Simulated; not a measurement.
Relaxation of a periodic cell of 17 atoms, Be8AlO8 (host BeO, host structure P6_3mc, interstitial Al), to a largest force component of 0.03 eV/Å in at most 60 steps.

Theory: DFT PBEsol, scalar-relativistic, plane waves, PAW. Settings: PAW set soft_1, cutoff 420 eV, k mesh 2x2x3, gaussian smearing 0.05 eV, spin collinear.

```xyz
17
Lattice="-2.6943 -4.6666 0.0000 4.0414 -2.3333 0.0000 0.0000 0.0000 4.3760" Properties=species:S:1:pos:R:3
Be 0.000 -3.111 0.001
Be 1.347 -3.889 2.189
O 0.000 -3.111 1.651
O 1.347 -3.889 3.839
Be 2.694 -3.111 0.001
Be 0.000 -1.556 2.189
O 2.694 -3.111 1.651
O 0.000 -1.556 3.839
Be 1.347 -0.778 0.001
Be 2.694 -1.556 2.189
O 1.347 -0.778 1.651
O 2.694 -1.556 3.839
Be 1.347 -5.444 0.001
Be -1.347 -3.889 2.189
O 1.347 -5.444 1.651
O -1.347 -3.889 3.839
Al -0.023 -0.018 5.212
```

Where does it end, and by what steps?

It converged. Limits of this set-up: coarse k mesh, PAW files made for another functional, a small cell, in which the defect meets its images. After 36 steps the energy has fallen by 11.301 eV; Be10 moved furthest, 1.49 Å. Parted: Be5–O12 (1.65 → 2.49 Å), O7–Be10 (1.65 → 2.78 Å), O8–Al17 (2.06 → 3.23 Å), Be10–O11 (1.65 → 2.73 Å), Be10–O15 (1.65 → 3.26 Å), O16–Al17 (2.10 → 3.17 Å). Joined: Be2–Be10 (2.69 → 2.30 Å), Be2–Al17 (3.37 → 2.49 Å), O4–Be10 (3.16 → 1.93 Å), Be5–Be10 (2.68 → 1.91 Å), Be6–Be10 (2.69 → 2.27 Å), O8–Be10 (3.16 → 1.65 Å).

```csv
step,energy less start (eV),largest force component (eV/Å),accepted
0,0.0000,6.267,yes
2,-5.0116,2.561,yes
4,-6.6976,0.868,yes
6,-7.3677,1.062,yes
8,-8.4767,2.304,yes
10,-9.4385,1.098,yes
12,-10.2127,0.868,yes
14,-10.3907,1.107,yes
16,-10.5462,0.580,yes
18,-10.7450,0.404,yes
20,-10.8483,0.407,yes
22,-10.9439,0.621,yes
24,-11.0420,1.538,yes
26,-11.1533,1.026,yes
28,-11.2609,0.375,yes
30,-11.2888,0.277,yes
32,-11.2963,0.163,yes
34,-11.3008,0.044,yes
36,-11.3012,0.020,yes
```

```xyz
17
Lattice="-2.6943 -4.6666 0.0000 4.0414 -2.3333 0.0000 0.0000 0.0000 4.3760" Properties=species:S:1:pos:R:3
Be 0.142 -3.259 -0.120
Be 1.528 -3.844 1.981
O 0.162 -3.245 1.458
O 1.451 -3.918 3.602
Be 3.002 -3.563 -0.367
Be 0.245 -1.720 1.959
O 2.878 -3.585 1.160
O 0.376 -1.764 3.629
Be 1.256 -0.460 0.013
Be 1.976 -2.075 3.388
O 0.917 -0.419 1.494
O 2.651 -1.131 4.401
Be 1.459 -5.313 -0.061
Be -1.221 -3.777 2.093
O 1.576 -5.303 1.566
O -1.285 -3.732 3.694
Al -0.972 0.423 6.041
```

Whether the end is a true minimum wasn't checked by a vibrational analysis.

The run took 7.2 min on 1 thread of Arm Neoverse V1, on a shared host, peak memory 0.44 GiB.
